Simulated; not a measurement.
# SnO2: interstitial N

Aim: put interstitial N into a supercell of SnO2 (Pnnm host), relax it, and see where its spin, its levels and any extra charge sit.

Computed with an electronic-structure code (DFT PBE, scalar-relativistic, plane waves, PAW, unless a step's input says otherwise).

**1. Starting point**

It takes space group Pnnm (No. 58, orthorhombic). Conventional cell: a = 4.788 Å, b = 4.867 Å, c = 3.241 Å, α = 90.00°, β = 90.00°, γ = 90.00°. Sn (site symmetry 2/m) has 6 O at 2.09 to 2.10 Å in its first shell of neighbours. O (site symmetry m) has 3 Sn at 2.09 to 2.10 Å in its first shell of neighbours.

Coordinates:

```
CELL_PARAMETERS angstrom
-4.78800 -4.86658 3.24090
-4.78800 4.86658 3.24090
-9.57601 0.00000 -6.48180
ATOMIC_POSITIONS crystal
Sn 0.75000 0.25000 0.75000
Sn 0.00000 0.50000 0.50000
Sn 0.25000 0.75000 0.75000
Sn 0.25000 0.75000 0.25000
Sn 0.50000 0.00000 0.00000
Sn 0.50000 0.00000 0.50000
Sn 0.75000 0.25000 0.25000
Sn 0.00000 0.50000 0.00000
Sn 0.00000 0.00000 0.00000
Sn 0.25000 0.25000 0.75000
Sn 0.50000 0.50000 0.00000
Sn 0.50000 0.50000 0.50000
Sn 0.75000 0.75000 0.25000
Sn 0.75000 0.75000 0.75000
Sn 0.00000 0.00000 0.50000
Sn 0.25000 0.25000 0.25000
O 0.76652 0.08756 0.92704
O 0.01652 0.33756 0.67704
O 0.26652 0.58756 0.92704
O 0.26652 0.58756 0.42704
O 0.51652 0.83756 0.17704
O 0.51652 0.83756 0.67704
O 0.76652 0.08756 0.42704
O 0.01652 0.33756 0.17704
O 0.83756 0.01651 0.67704
O 0.08756 0.26652 0.42704
O 0.33756 0.51651 0.67704
O 0.33756 0.51652 0.17704
O 0.58756 0.76651 0.92704
O 0.58756 0.76652 0.42704
O 0.83756 0.01651 0.17704
O 0.08756 0.26652 0.92704
O 0.66244 0.48348 0.82296
O 0.91244 0.73348 0.57296
O 0.16244 0.98349 0.82296
O 0.16244 0.98349 0.32296
O 0.41244 0.23349 0.07296
O 0.41244 0.23348 0.57296
O 0.66244 0.48349 0.32296
O 0.91244 0.73348 0.07296
O 0.48348 0.16244 0.82296
O 0.73348 0.41244 0.57296
O 0.98349 0.66244 0.82296
O 0.98348 0.66244 0.32296
O 0.23348 0.91244 0.07296
O 0.23348 0.91244 0.57296
O 0.48348 0.16244 0.32296
O 0.73349 0.41244 0.07296
```

The runs take a perfect supercell of 48 atoms; the defect goes to fractional position (0.583, 0.083, 0.167).

**2. The perfect supercell**

File input.yaml:

```yaml
crystal:
  lattice:
    - [-4.788004, -4.866582, 3.240898]
    - [-4.788004, 4.866582, 3.240898]
    - [-9.576008, 0.0, -6.481796]
  atoms:
    - { symbol: Sn, position: [0.75, 0.25, 0.75] }
    - { symbol: Sn, position: [0.0, 0.5, 0.5] }
    - { symbol: Sn, position: [0.25, 0.75, 0.75] }
    - { symbol: Sn, position: [0.25, 0.75, 0.25] }
    - { symbol: Sn, position: [0.5, 0.0, 0.0] }
    - { symbol: Sn, position: [0.5, 0.0, 0.5] }
    - { symbol: Sn, position: [0.75, 0.25, 0.25] }
    - { symbol: Sn, position: [0.0, 0.5, 0.0] }
    - { symbol: Sn, position: [0.0, 0.0, 0.0] }
    - { symbol: Sn, position: [0.25, 0.25, 0.75] }
    - { symbol: Sn, position: [0.5, 0.5, 0.0] }
    - { symbol: Sn, position: [0.5, 0.5, 0.5] }
    - { symbol: Sn, position: [0.75, 0.75, 0.25] }
    - { symbol: Sn, position: [0.75, 0.75, 0.75] }
    - { symbol: Sn, position: [0.0, 0.0, 0.5] }
    - { symbol: Sn, position: [0.25, 0.25, 0.25] }
    - { symbol: O, position: [0.766516, 0.087557, 0.927036] }
    - { symbol: O, position: [0.016516, 0.337557, 0.677036] }
    - { symbol: O, position: [0.266516, 0.587557, 0.927036] }
    - { symbol: O, position: [0.266516, 0.587557, 0.427036] }
    - { symbol: O, position: [0.516516, 0.837557, 0.177036] }
    - { symbol: O, position: [0.516516, 0.837557, 0.677036] }
    - { symbol: O, position: [0.766516, 0.087557, 0.427036] }
    - { symbol: O, position: [0.016516, 0.337557, 0.177036] }
    - { symbol: O, position: [0.837558, 0.016515, 0.677036] }
    - { symbol: O, position: [0.087558, 0.266515, 0.427036] }
    - { symbol: O, position: [0.337558, 0.516515, 0.677036] }
    - { symbol: O, position: [0.337558, 0.516515, 0.177036] }
    - { symbol: O, position: [0.587558, 0.766515, 0.927036] }
    - { symbol: O, position: [0.587558, 0.766515, 0.427036] }
    - { symbol: O, position: [0.837558, 0.016515, 0.177036] }
    - { symbol: O, position: [0.087558, 0.266515, 0.927036] }
    - { symbol: O, position: [0.662442, 0.483485, 0.822964] }
    - { symbol: O, position: [0.912442, 0.733485, 0.572964] }
    - { symbol: O, position: [0.162443, 0.983485, 0.822964] }
    - { symbol: O, position: [0.162442, 0.983485, 0.322964] }
    - { symbol: O, position: [0.412442, 0.233485, 0.072964] }
    - { symbol: O, position: [0.412442, 0.233485, 0.572964] }
    - { symbol: O, position: [0.662442, 0.483485, 0.322964] }
    - { symbol: O, position: [0.912442, 0.733485, 0.072964] }
    - { symbol: O, position: [0.483484, 0.162443, 0.822964] }
    - { symbol: O, position: [0.733484, 0.412443, 0.572964] }
    - { symbol: O, position: [0.983485, 0.662443, 0.822964] }
    - { symbol: O, position: [0.983484, 0.662443, 0.322964] }
    - { symbol: O, position: [0.233484, 0.912443, 0.072964] }
    - { symbol: O, position: [0.233485, 0.912443, 0.572964] }
    - { symbol: O, position: [0.483485, 0.162443, 0.322964] }
    - { symbol: O, position: [0.733485, 0.412443, 0.072964] }
basis:
  ecutwfc: 420
  fft_grid_basis: typed
kpoints:
  mp_grid: { grid: [2, 2, 1] }
hamiltonian:
  xc: pbe
  pseudopotentials: { kind: paw }
scf:
  occupations: { method: gaussian, width: 0.05 }
output:
  forces: true
  stress: false
  eigenvalues: true
  bader: false
  write_density: true
  volumetric_format: npy
```

The run is started by

```console
$ dft run input.yaml --threads 4 --pin off --max-ram 10240MiB --backend cpu --events-out ev --progress --plain --runs-dir out
```

Output (excerpt; [...] marks lines left out):

```text
Warning: the atoms were moved onto the symmetric positions of the space group found under crystal.symmetry.tolerance 1.0e-5 (fractional; no operation is sought that the atoms, as they stand in a round, miss by more than twice it, and no atom is moved by as much as it), and the run uses [...]
Warning: RAYON_NUM_THREADS=4 ignored (pool sized by the plan → 4); use --threads N
[...]
Pseudopotentials: kind: paw
Pseudopotential: Sn, paw, valence charge 14, recommended cutoff 420 eV (normal), Sn.paw
Pseudopotential: O, paw, valence charge 6, recommended cutoff 420 eV (normal), O.paw
Functional definition: PBE
[...]
Crystal: 48 atoms, lattice volume = 604.135 Å³
Basis set: ecut = 420 eV, 11813 PW (Γ), exchange–correlation on 108×108×160 points (8 copies of the dense FFT grid, shifted against one another)
[...]
k-points: 3 of 4
[...]
SCF iter   1: F=—  HF=-114543.498867 eV  |F-HF|=—  |Δ(HF+E_count)|=         —  Δρ=1.43e-3  dr2=5.09e-3  ethr=1.77e-3  ⟨swp⟩=5.0  Hψ=3066  notcnv=0  defer=57
[...]
SCF iter   6: F=-114543.510141 eV  HF=-114543.510141 eV  |F-HF|=9.78e-9  |Δ(HF+E_count)|=   1.11e-6  Δρ=3.13e-6  dr2=6.21e-8  ethr=2.40e-11  ⟨swp⟩=11.7  Hψ=3042  notcnv=0
[...]
SCF converged after 6 iterations
Free energy (F): -114543.510141 eV
[...]
E sigma→0 (E₀):  -114543.510141 eV
Fermi energy:    9.038768 eV
[...]
--- Forces (eV/Å), atoms counted from 1 ---
  atom   1  Sn    -0.00000000    -0.00000000     0.00000000
  atom   2  Sn    -0.00000000     0.00000000    -0.00000000
  atom   3  Sn    -0.00000000    -0.00000000    -0.00000000
  atom   4  Sn    -0.00000000    -0.00000000     0.00000000
  atom   5  Sn     0.00000000     0.00000000    -0.00000000
  atom   6  Sn     0.00000000    -0.00000000     0.00000000
  atom   7  Sn    -0.00000000     0.00000000     0.00000000
  atom   8  Sn     0.00000000     0.00000000    -0.00000000
[...]
--- Band table (eV) ---
[...]
```

It took 8.7 s on 4 threads of Arm Neoverse V1, shared host; peak memory 2.2 GiB.

**3. Relaxing the defect cell**

Atoms within 3.2 Å of the site are nudged at random by about 0.03 Å, and the nearest get small starting moments, so that symmetry and spin can break.

input.yaml: that of step 2 with these lines changed.

```diff
@@ -10,5 +10,5 @@
     - { symbol: Sn, position: [0.25, 0.75, 0.25] }
-    - { symbol: Sn, position: [0.5, 0.0, 0.0] }
+    - { symbol: Sn, position: [0.5000372155, 0.0014041732, 0.0036538077] }
     - { symbol: Sn, position: [0.5, 0.0, 0.5] }
-    - { symbol: Sn, position: [0.75, 0.25, 0.25] }
+    - { symbol: Sn, position: [0.7474725362, 0.2501829417, 0.2488466814] }
     - { symbol: Sn, position: [0.0, 0.5, 0.0] }
@@ -18,7 +18,7 @@
     - { symbol: Sn, position: [0.5, 0.5, 0.5] }
-    - { symbol: Sn, position: [0.75, 0.75, 0.25] }
+    - { symbol: Sn, position: [0.7524660954, 0.7487106053, 0.2529752224] }
     - { symbol: Sn, position: [0.75, 0.75, 0.75] }
     - { symbol: Sn, position: [0.0, 0.0, 0.5] }
-    - { symbol: Sn, position: [0.25, 0.25, 0.25] }
-    - { symbol: O, position: [0.766516, 0.087557, 0.927036] }
+    - { symbol: Sn, position: [0.2490067136, 0.2455523006, 0.2494612517] }
+    - { symbol: O, position: [0.7601099188, 0.0848583972, 0.9253521398] }
     - { symbol: O, position: [0.016516, 0.337557, 0.677036] }
@@ -26,3 +26,3 @@
     - { symbol: O, position: [0.266516, 0.587557, 0.427036] }
-    - { symbol: O, position: [0.516516, 0.837557, 0.177036] }
+    - { symbol: O, position: [0.5126225682, 0.8441356278, 0.1793912953], spin: 0.5 }
     - { symbol: O, position: [0.516516, 0.837557, 0.677036] }
@@ -36,3 +36,3 @@
     - { symbol: O, position: [0.587558, 0.766515, 0.427036] }
-    - { symbol: O, position: [0.837558, 0.016515, 0.177036] }
+    - { symbol: O, position: [0.8412764196, 0.0163801461, 0.1755782168], spin: 0.5 }
     - { symbol: O, position: [0.087558, 0.266515, 0.927036] }
@@ -42,3 +42,3 @@
     - { symbol: O, position: [0.162442, 0.983485, 0.322964] }
-    - { symbol: O, position: [0.412442, 0.233485, 0.072964] }
+    - { symbol: O, position: [0.4153304129, 0.2351778698, 0.0732898465], spin: 0.5 }
     - { symbol: O, position: [0.412442, 0.233485, 0.572964] }
@@ -52,4 +52,7 @@
     - { symbol: O, position: [0.233485, 0.912443, 0.572964] }
-    - { symbol: O, position: [0.483485, 0.162443, 0.322964] }
-    - { symbol: O, position: [0.733485, 0.412443, 0.072964] }
+    - { symbol: O, position: [0.4771278959, 0.1669606186, 0.3231324866], spin: 0.5 }
+    - { symbol: O, position: [0.734127767, 0.4114431889, 0.0701235597] }
+    - { symbol: "N", position: [0.5820568543, 0.0739018433, 0.166341476], spin: 0.5 }
+magnetization:
+  spin_polarized: true
 basis:
@@ -67,5 +70,10 @@
   stress: false
-  eigenvalues: true
+  eigenvalues: false
   bader: false
-  write_density: true
+  write_density: false
   volumetric_format: npy
+  populations: true
+relax:
+  adjacent_minimum: "off"
+  max_steps: 30
+  f_tol: 0.05
```

The run is started by

```console
$ dft run input.yaml --threads 4 --pin off --max-ram 10240MiB --backend cpu --events-out ev --progress --plain --runs-dir out
```

Output:

```text
settings of this run that can trade accuracy for cost: output.eigenvalues: false. Do not mix this run's numbers with those of runs without the same settings; the input reference describes each key
Warning: RAYON_NUM_THREADS=4 ignored (pool sized by the plan → 4); use --threads N
Engine: dft, aarch64-unknown-linux-gnu
Pseudopotentials: kind: paw
Pseudopotential: Sn, paw, valence charge 14, recommended cutoff 420 eV (normal), Sn.paw
Pseudopotential: O, paw, valence charge 6, recommended cutoff 420 eV (normal), O.paw
Pseudopotential: N, paw, valence charge 5, recommended cutoff 420 eV (normal), N.paw
Functional definition: PBE
  parameter kappa = 0.804
  parameter beta = 0.06672455060314922
  exchange = pbe_x(kappa = kappa, mu = beta*pi^2/3)
  correlation = pbe_c(beta = beta)
Crystal: 49 atoms, lattice volume = 604.135 Å³
Basis set: ecut = 420 eV, 11813 PW (Γ), exchange–correlation on 108×108×160 points (8 copies of the dense FFT grid, shifted against one another)
Bands: 261, of which v1, the nominal top of the filled ones, is band 211 counted from 1 (210 counted from 0)
Symmetry: 1 space group operations
Space group: P1 (ITA 1), of the structure as read, at distance tolerance 8.5e-5 Å
Magnetic group: BNS 1.1 (UNI 1), of the structure as read, at distance tolerance 8.5e-5 Å
k-points: 4
Non-local potential: Sn, projectors of the file, l = 0: 2, l = 1: 2, l = 2: 2, l = 3: 2
Non-local potential: O, projectors of the file, l = 0: 2, l = 1: 2, l = 2: 1
Non-local potential: N, projectors of the file, l = 0: 2, l = 1: 2, l = 2: 1
PAW form: soft (Blöchl's): semilocal exchange-correlation on the pseudo side does not see the compensation charge
PAW one-centre angular grid: Sn, 590 points (default); XC on 64 Gauss nodes
PAW one-centre angular grid: O, 110 points (default); XC on 64 Gauss nodes
PAW one-centre angular grid: N, 110 points (default); XC on 64 Gauss nodes
Initial density: superposition of atomic densities (chi_scale 0.1, normalization cell, long waves kept (reshape's long-wave potential 0.05 eV rms))
Starting moments: Σ|m| = 2.5 μB on 5 of 49 sites
Initial wavefunctions: pseudopotential atomic-orbital guess
Functional: x = pbe(κ = 0.804, μ = 0.2195149727645171), c = pbe(β = 0.06672455060314922)
SCF iter   1: F=—  HF=-114925.874335 eV  |F-HF|=—  |Δ(HF+E_count)|=         —  Δρ=4.44e-2 (↑4.31e-2 ↓4.44e-2)  dr2=3.20e1  dr2_m=5.78e-1  M=0.580 μB ∫|m|=0.880 μB  β_m=0.30  ethr=3.10e-3  ⟨swp⟩=5.2  Hψ=8209  notcnv=0  defer=113
preconditioner: auto → Resta (q_TF=auto, 2.569 Å⁻¹)  ε∞=3.5  [insulator: Δε(μ)=0.086 eV  Ē_g=19.557 eV  σ=0.050 eV  W_gap=0.77  n_scr=170 (ndim 8)  ℏωp=31.0 eV  f_vac=0.000  D(μ)=4.29/eV (n_scr^D=12)  ε∞_Penn≈3.5]
spin=Collinear: Resta preconditioning applied to the charge; magnetization (m = ρ↑ − ρ↓) channel mixes plain (no charge-response kernel on spin).
SCF iter   2: F=—  HF=-114920.573372 eV  |F-HF|=—  |Δ(HF+E_count)|=    5.30e0  Δρ=2.95e-2 (↑2.95e-2 ↓2.77e-2)  dr2=1.10e1  dr2_m=4.75e-1  M=1.495 μB ∫|m|=1.640 μB  β_m=0.30  ethr=3.10e-3  ⟨swp⟩=2.6  Hψ=3127  notcnv=0  defer=352
preconditioner: auto → Kerker (q_TF=auto, 2.569 Å⁻¹)  [metal: Δε(μ)=0.010 eV  Ē_g=19.402 eV  σ=0.050 eV  W_gap=0.11  n_scr=170 (ndim 8)  ℏωp=31.0 eV  f_vac=0.000  D(μ)=10.85/eV (n_scr^D=62)]
spin=Collinear: Kerker preconditioning applied to the charge; magnetization (m = ρ↑ − ρ↓) channel mixes plain (no charge-response kernel on spin).
SCF iter   3: F=—  HF=-114918.563744 eV  |F-HF|=—  |Δ(HF+E_count)|=    2.01e0  Δρ=1.62e-2 (↑1.62e-2 ↓1.50e-2)  dr2=2.33e0  dr2_m=2.80e-1  M=1.500 μB ∫|m|=1.623 μB  β_m=0.30  ethr=2.60e-3  ⟨swp⟩=2.4  Hψ=3146  notcnv=0  defer=352
SCF iter   4: F=—  HF=-114918.264642 eV  |F-HF|=—  |Δ(HF+E_count)|=   2.99e-1  Δρ=7.80e-3 (↑7.61e-3 ↓7.80e-3)  dr2=4.25e-1  dr2_m=1.76e-1  M=1.611 μB ∫|m|=1.704 μB  β_m=0.30  ethr=5.54e-4  ⟨swp⟩=2.1  Hψ=2602  notcnv=0  defer=350
[... 125 lines left out ...]
    - { symbol: O, position: [0.26841148927735314, 0.5758770785587728, 0.4257535031887472] }
    - { symbol: O, position: [0.5227418581241171, 0.8069919130123014, 0.17409724832239137] }
    - { symbol: O, position: [0.5194946172771904, 0.8232560956075436, 0.6733230637908312] }
    - { symbol: O, position: [0.7669074238601237, 0.07550882332069084, 0.42150465139368565] }
    - { symbol: O, position: [0.011966511840371716, 0.32865337584609094, 0.17511701259595386] }
    - { symbol: O, position: [0.8235048274554314, 0.019393942287473015, 0.6721672513774388] }
    - { symbol: O, position: [0.0677238764566224, 0.2700615767621164, 0.4267777187238918] }
    - { symbol: O, position: [0.3260990534552325, 0.5186403811611463, 0.675680261436418] }
    - { symbol: O, position: [0.32296326745692866, 0.5197307854578229, 0.17431718359387022] }
    - { symbol: O, position: [0.5760350137266352, 0.7716622490780924, 0.920315058921672] }
    - { symbol: O, position: [0.5754292177140641, 0.7708296308380489, 0.422358776102156] }
    - { symbol: O, position: [0.8439853468228239, 0.011120336790173616, 0.17757077062450438] }
    - { symbol: O, position: [0.07638572618530809, 0.26642986185221385, 0.9256847318951352] }
    - { symbol: O, position: [0.672260885080505, 0.4774563827999341, 0.8291992150204743] }
    - { symbol: O, position: [0.9214380934032278, 0.7295922719083567, 0.5758856533883703] }
    - { symbol: O, position: [0.1796023451219385, 0.9780315898016548, 0.824956049463873] }
    - { symbol: O, position: [0.17156479429053614, 0.9816621917964398, 0.32603546799354566] }
    - { symbol: O, position: [0.4055863102125617, 0.2361598334066649, 0.07468070359836772] }
    - { symbol: O, position: [0.42438001725128127, 0.22868489359454883, 0.5797002200143108] }
    - { symbol: O, position: [0.6718523787891789, 0.47654541616960816, 0.3313029371377024] }
    - { symbol: O, position: [0.9248801140502055, 0.7284331374167257, 0.0771527229654374] }
    - { symbol: O, position: [0.4807271083987266, 0.17257537796307432, 0.8301772686203317] }
    - { symbol: O, position: [0.7281525613730406, 0.4250480947315538, 0.5784344913513711] }
    - { symbol: O, position: [0.9794157171314776, 0.6723519825925847, 0.825919320949088] }
    - { symbol: O, position: [0.9806432835264127, 0.6687064926116266, 0.3277046505727372] }
    - { symbol: O, position: [0.23586505755368253, 0.9195775705305882, 0.07653436782264855] }
    - { symbol: O, position: [0.22776708967946782, 0.9214522784271293, 0.5762092787541104] }
    - { symbol: O, position: [0.46474238189178085, 0.18398606694930253, 0.3361130246008118] }
    - { symbol: O, position: [0.7253523162443425, 0.440809523308814, 0.0772961970632694] }
    - { symbol: N, position: [0.6244173925566634, 0.12361376508412786, 0.1268701884004239] }
--- Löwdin populations: 49 sites ---
  site symbol       q [e]    m [muB]
     0     Sn     12.2958    -0.0003
     1     Sn     12.2886    -0.0002
     2     Sn     12.2886    -0.0002
     3     Sn     12.2966    -0.0013
     4     Sn     12.3048    -0.0132
     5     Sn     12.2958    -0.0004
     6     Sn     12.3060    -0.0139
     7     Sn     12.2964    -0.0014
     8     Sn     12.2952    -0.0017
     9     Sn     12.2909    -0.0000
    10     Sn     12.2928    -0.0016
    11     Sn     12.2888    -0.0002
    12     Sn     12.2930    -0.0018
    13     Sn     12.2887    -0.0002
    14     Sn     12.2909    -0.0000
    15     Sn     12.2954    -0.0017
    16      O      6.7698     0.0734
    17      O      6.7980     0.0007
    18      O      6.7970     0.0007
    19      O      6.7967     0.0002
    20      O      6.7667     0.0773
    21      O      6.7969     0.0001
    22      O      6.7941     0.0001
    23      O      6.7942     0.0006
    24      O      6.7969     0.0029
    25      O      6.7951     0.0017
    26      O      6.7957     0.0002
    27      O      6.7903     0.0068
    28      O      6.7942     0.0033
    29      O      6.7966    -0.0006
    30      O      6.6343     0.0042
    31      O      6.7949    -0.0006
    32      O      6.7965    -0.0006
    33      O      6.7956     0.0001
    34      O      6.7952     0.0016
    35      O      6.7949    -0.0006
    36      O      6.6362     0.0031
    37      O      6.7969     0.0029
    38      O      6.7939     0.0032
    39      O      6.7903     0.0069
    40      O      6.7943     0.0002
    41      O      6.7969     0.0002
    42      O      6.7969     0.0002
    43      O      6.7969     0.0007
    44      O      6.7943     0.0006
    45      O      6.7981     0.0007
    46      O      6.7691     0.0767
    47      O      6.7670     0.0785
    48      N      5.2299     1.1961
  spilling = 0.004839 (of n_electrons = 421.000000)
settings of this run that can trade accuracy for cost: output.eigenvalues: false. Do not mix this run's numbers with those of runs without the same settings; the input reference describes each key
```

Run time: 4.3 min. Hardware: 4 threads of Arm Neoverse V1, shared host; peak memory 3.2 GiB.

```csv
step,energy from step 1 (eV),largest force component (eV/Å)
1,0.000,2.511
2,-1.424,0.908
3,-1.816,1.319
4,-2.103,0.820
5,-2.234,0.503
6,-2.316,0.271
7,-2.349,0.058
8,-2.350,0.025
```

[end of part 1 of 4]
